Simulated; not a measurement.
# SrO: a line through a two-coordinate scan, part 2 of 2

One line of a two-coordinate grid on SrO (P6_3/mmc, No. 194; 4 atoms in the cell): amplitude of mode 7 (177 cm⁻¹) is varied, at amplitude of mode 6 (177 cm⁻¹) = −0.214 Å.

DFT PBE, scalar-relativistic, plane waves, PAW. The steps go on from the part before.

### Step 7. Changing settings: starting moments, mp_grid.grid [6, 6, 3], preconditioner ldos, spin_polarized true

input.yaml

```yaml
crystal:
  lattice:
    - [3.5769478779, 0.0, 0.0]
    - [-1.788473939, 3.0977277303, 0.0]
    - [0.0, 0.0, 6.2426216355]
  atoms:
    - { symbol: Sr, position: [0.3333333333, 0.6666666667, 0.25], spin: 3.0 }
    - { symbol: Sr, position: [0.6666666667, 0.3333333333, 0.75], spin: 3.0 }
    - { symbol: O, position: [-0.0827723589, -0.0460014606, 0.0], spin: 2.0 }
    - { symbol: O, position: [0.0827723589, 0.0460014606, 0.5], spin: 3.0 }
basis:
  ecutwfc: 520.0
kpoints:
  mp_grid: { grid: [6, 6, 3] }
hamiltonian:
  xc: pbe
scf:
  occupations: { method: gaussian, width: 0.05 }
  mixing: { preconditioner: ldos }
output:
  forces: true
  eigenvalues: true
  stress: true
magnetization:
  spin_polarized: true
```

The run is started by

```bash
> dft run input.yaml --threads 1 --pin off --max-ram 2048MiB --backend cpu --events-out ev --progress --plain --runs-dir out
```

Log, cut to the lines that bear on the results:

```text
Warning: RAYON_NUM_THREADS=1 ignored (pool sized by the plan → 1); use --threads N
[...]
Pseudopotentials: kind: paw
Pseudopotential: Sr, paw, valence charge 10, recommended cutoff 420 eV (normal), Sr.paw
Pseudopotential: O, paw, valence charge 6, recommended cutoff 420 eV (normal), O.paw
Functional definition: PBE
[...]
Crystal: 4 atoms, lattice volume = 69.171 Å³
Basis set: ecut = 520 eV, 1895 PW (Γ), exchange–correlation on 54×54×96 points (8 copies of the dense FFT grid, shifted against one another)
Bands: 26, of which v1, the nominal top of the filled ones, is band 16 counted from 1 (15 counted from 0)
Symmetry: 1 space group operations
Space group: P1 (ITA 1), of the structure as read, at distance tolerance 4.1e-5 Å
Magnetic group: BNS 1.1 (UNI 1), of the structure as read, at distance tolerance 4.1e-5 Å
k-points: 56 of 108 (time reversal used)
[...]
Starting moments: Σ|m| = 11 μB on 4 of 4 sites
[...]
WARN: the starting moments were not kept: the SCF closed with an absolute magnetisation of 4.2e-6 μB, where they sum to 11 μB in size (4 sites). That is at most 0.1 of that sum. Measured as dr2_m measures the in/out step, that magnetisation stands 3.2e-12 eV from none, at or under the [...]
SCF converged after 16 iterations
Magnetization: 0.0000 μB (16.0000 up, 16.0000 down)
Absolute magnetization: 0.0000 μB (∫|ρ↑−ρ↓|, with the PAW one-centre terms)
Spin contamination: 0.0000 ħ² per cell (⟨S²⟩ above its minimum at these occupations)
Per-site moments (μB) at R_I (Å): [(-9.694037903464978e-8, 0.985476092622437), (-9.606322918887024e-8, 0.985476092622437), (8.801351728114745e-7, 0.985476092622437), (1.6979055921680346e-7, 0.985476092622437)]
Free energy (F): -8228.776474 eV
[...]
E sigma→0 (E₀):  -8228.776474 eV
Fermi energy:    9.666473 eV
[...]
--- Forces (eV/Å), atoms counted from 1 ---
  atom   1  Sr    -0.27053402    -0.11321586     0.06953977
  atom   2  Sr     0.27053284     0.11321506     0.06952297
  atom   3  O      0.45779463     0.30479991    -0.06953171
  atom   4  O     -0.45779417    -0.30479961    -0.06953106
[...]
--- Stress (GPa, compression-positive) ---
        2.048032       0.290120      -0.000000
        0.290120       1.779635      -0.000000
       -0.000000      -0.000000       1.649813
  P = ⅓ Tr σ = 1.8258 GPa (18.258 kbar)
--- Band table (eV; the first three rows and the last of 112) ---
[... band rows left out ...]
[...]
```

Run time: 80 s. Hardware: 1 thread of Arm Neoverse N1, shared host; peak memory 0.49 GiB.

```csv
run,ending,energy change,pressure (GPa),gap (eV),force (eV/Å),cycles,time
step 6,converged,0,1.8,3.12,0.55,6,33 s
variant,converged,0.0 meV/atom,1.8,3.12,0.55,16,80 s
```

With the changed spin polarisation, k-point mesh and mixing the energy stays within 0.5 meV/atom: no moment survives, so both runs end on the same non-magnetic state.

### Step 8. Grid point (−0.214 Å, −0.071 Å)

input.yaml

```yaml
crystal:
  lattice:
    - [3.5769478779, 0.0, 0.0]
    - [-1.788473939, 3.0977277303, 0.0]
    - [0.0, 0.0, 6.2426216355]
  atoms:
    - { symbol: Sr, position: [0.3333333333, 0.6666666667, 0.25] }
    - { symbol: Sr, position: [0.6666666667, 0.3333333333, 0.75] }
    - { symbol: O, position: [-0.0712639233, -0.0229845894, 0.0] }
    - { symbol: O, position: [0.0712639233, 0.0229845894, 0.5] }
basis:
  ecutwfc: 520.0
kpoints:
  mp_grid: { grid: [9, 9, 4] }
hamiltonian:
  xc: pbe
scf:
  occupations: { method: gaussian, width: 0.05 }
output:
  forces: true
  stress: true
  eigenvalues: true
```

The run is started by

```bash
> dft run input.yaml --threads 1 --pin off --max-ram 2048MiB --backend cpu --events-out ev --progress --plain --runs-dir out
```

Log, cut to the lines that bear on the results:

```text
Warning: RAYON_NUM_THREADS=1 ignored (pool sized by the plan → 1); use --threads N
[...]
[... 4 set-up lines as earlier in the session ...]
[...]
Crystal: 4 atoms, lattice volume = 69.171 Å³
Basis set: ecut = 520 eV, 1895 PW (Γ), exchange–correlation on 54×54×96 points (8 copies of the dense FFT grid, shifted against one another)
Bands: 20, of which v1, the nominal top of the filled ones, is band 16 counted from 1 (15 counted from 0)
[... 2 set-up lines as earlier in the session ...]
k-points: 123 of 324 (time reversal used)
[...]
SCF iter   1: F=—  HF=-8228.807935 eV  |F-HF|=—  |Δ(HF+E_count)|=         —  Δρ=2.15e-3  dr2=2.47e-3  ethr=1.77e-3  ⟨swp⟩=9.1  Hψ=16426  notcnv=0
[...]
SCF iter   6: F=-8228.808792 eV  HF=-8228.808792 eV  |F-HF|=9.72e-9  |Δ(HF+E_count)|=   1.82e-7  Δρ=4.54e-6  dr2=1.01e-8  ethr=3.13e-10  ⟨swp⟩=5.2  Hψ=14230  notcnv=0
[...]
SCF converged after 6 iterations
Free energy (F): -8228.808792 eV
[...]
E sigma→0 (E₀):  -8228.808792 eV
Fermi energy:    9.691946 eV
[...]
--- Forces (eV/Å), atoms counted from 1 ---
  atom   1  Sr    -0.13492261    -0.17910815     0.03900522
  atom   2  Sr     0.13492261     0.17910815     0.03900522
  atom   3  O      0.44348851     0.14806040    -0.03900521
  atom   4  O     -0.44348851    -0.14806040    -0.03900521
[...]
--- Stress (GPa, compression-positive) ---
        1.659652       0.154426       0.000000
        0.154426       1.307944       0.000000
        0.000000       0.000000       1.239603
  P = ⅓ Tr σ = 1.4024 GPa (14.024 kbar)
--- Band table (eV; the first three rows and the last of 123) ---
  k-point 0: bands = ["-24.6361", "-24.5328", "-8.8095", "-7.2536", "-6.3492", "-6.3330", "-6.3175", "-6.3006", "-6.2777", "-4.7590", "5.6275", "7.2307", "7.3000", "7.4863", "7.5135", "8.1468", "11.2371", "13.1897", "13.5153", "14.4957"]
[...]
```

Wall time 33 s (1 thread of Arm Neoverse N1, shared host); peak memory 0.48 GiB.

On the map this point reads 99 meV.

### Step 9. Grid point (−0.214 Å, 0.000 Å)

input.yaml: that of step 8 with these lines changed.

```diff
@@ -8,4 +8,4 @@
     - { symbol: Sr, position: [0.6666666667, 0.3333333333, 0.75] }
-    - { symbol: O, position: [-0.0712639233, -0.0229845894, 0.0] }
-    - { symbol: O, position: [0.0712639233, 0.0229845894, 0.5] }
+    - { symbol: O, position: [-0.0597716286, 0.0, 0.0] }
+    - { symbol: O, position: [0.0597716286, 0.0, 0.5] }
 basis:
```

The run is started by

```bash
> dft run input.yaml --threads 1 --pin off --max-ram 2048MiB --backend cpu --events-out ev --progress --plain --runs-dir out
```

Log, cut to the lines that bear on the results:

```text
Warning: RAYON_NUM_THREADS=1 ignored (pool sized by the plan → 1); use --threads N
[...]
[... 4 set-up lines as earlier in the session ...]
[...]
Crystal: 4 atoms, lattice volume = 69.171 Å³
Basis set: ecut = 520 eV, 1895 PW (Γ), exchange–correlation on 54×54×96 points (8 copies of the dense FFT grid, shifted against one another)
Bands: 20, of which v1, the nominal top of the filled ones, is band 16 counted from 1 (15 counted from 0)
Symmetry: 4 space group operations
Space group: C2221 (ITA 20), of the structure as read, at distance tolerance 4.1e-5 Å
k-points: 75 of 324 (time reversal used)
[...]
SCF iter   1: F=—  HF=-8228.818556 eV  |F-HF|=—  |Δ(HF+E_count)|=         —  Δρ=2.15e-3  dr2=2.50e-3  ethr=1.77e-3  ⟨swp⟩=9.0  Hψ=9966  notcnv=0
[...]
SCF iter   6: F=-8228.819282 eV  HF=-8228.819282 eV  |F-HF|=1.15e-8  |Δ(HF+E_count)|=   3.08e-7  Δρ=4.32e-6  dr2=9.87e-9  ethr=3.13e-10  ⟨swp⟩=5.2  Hψ=8693  notcnv=0
[...]
SCF converged after 6 iterations
Free energy (F): -8228.819282 eV
[...]
E sigma→0 (E₀):  -8228.819282 eV
Fermi energy:    9.700804 eV
[...]
--- Forces (eV/Å), atoms counted from 1 ---
  atom   1  Sr     0.00000000    -0.20088182     0.00000000
  atom   2  Sr    -0.00000000     0.20088182     0.00000000
  atom   3  O      0.43844177     0.00000000     0.00000000
  atom   4  O     -0.43844177    -0.00000000     0.00000000
[...]
--- Stress (GPa, compression-positive) ---
        1.528463       0.000000       0.000000
        0.000000       1.149662       0.000000
        0.000000       0.000000       1.106779
  P = ⅓ Tr σ = 1.2616 GPa (12.616 kbar)
--- Band table (eV; the first three rows and the last of 75) ---
  k-point 0: bands = ["-24.6394", "-24.5364", "-8.7994", "-7.2485", "-6.3542", "-6.3324", "-6.3168", "-6.3036", "-6.2812", "-4.7716", "5.6270", "7.2374", "7.2995", "7.4921", "7.5140", "8.1608", "11.2408", "13.1966", "13.5082", "14.4929"]
[...]
```

Wall time 20 s (1 thread of Arm Neoverse N1, shared host); peak memory 0.41 GiB.

Energy on the map's scale: 89 meV.

### Step 10. Results

This closing draws on all 2 parts.

```
amplitude of mode 7 (177 cm⁻¹), largest displacement (Å)  step  energy (meV)  slope (meV per Å)  pressure (GPa)  band gap on the k-mesh (eV)  largest force on an atom (eV/Å)
                                                  −0.285     3           269              −1349            3.53                        3.167                             0.85
                                                  −0.214     4           187               −957            2.54                        3.162                             0.68
                                                  −0.142     6           132               −610            1.83                        3.120                             0.56
                                                  −0.071     8            99               −296            1.40                        3.090                             0.47
                                                   0.000     9            89                  0            1.26                        3.080                             0.44
                                                   0.071     –            99                296            1.40                        3.090                             0.47
                                                   0.142     –           132                610            1.83                        3.120                             0.56
                                                   0.214     –           187                957            2.54                        3.162                             0.68
                                                   0.285     –           269               1349            3.53                        3.167                             0.85
```

Energies count from the relaxed high-symmetry cell. Rows without a step come from runs not printed here or follow by symmetry. Slopes come from the forces (and the stress, where the cell changes), not from differences of energies.

```csv
run,outcome
"step 5, run with occupations.method methfessel_paxton, occupations.width 0.01 (against step 4)",0.0 meV/atom
"step 7, run with starting moments, mp_grid.grid [6, 6, 3], preconditioner ldos, spin_polarized true (against step 6)",0.0 meV/atom
```

In words: The lowest point of the line is at 0.000 Å, 89 meV from the zero. Energies and slopes round the minimum, fitted together, put the minimum at 0.0000 Å, with a curvature of about 4100 meV per Å². The highest point computed, at −0.285 Å, lies 180 meV above the lowest. This is one cut through a surface in two coordinates; the map's lowest point lies off it. A rigid map gives upper bounds: relaxing the other coordinates can only lower a point.

The gaps are Kohn-Sham values of a semilocal functional, not quasiparticle or optical gaps. Such gaps usually fall short of the measured ones.
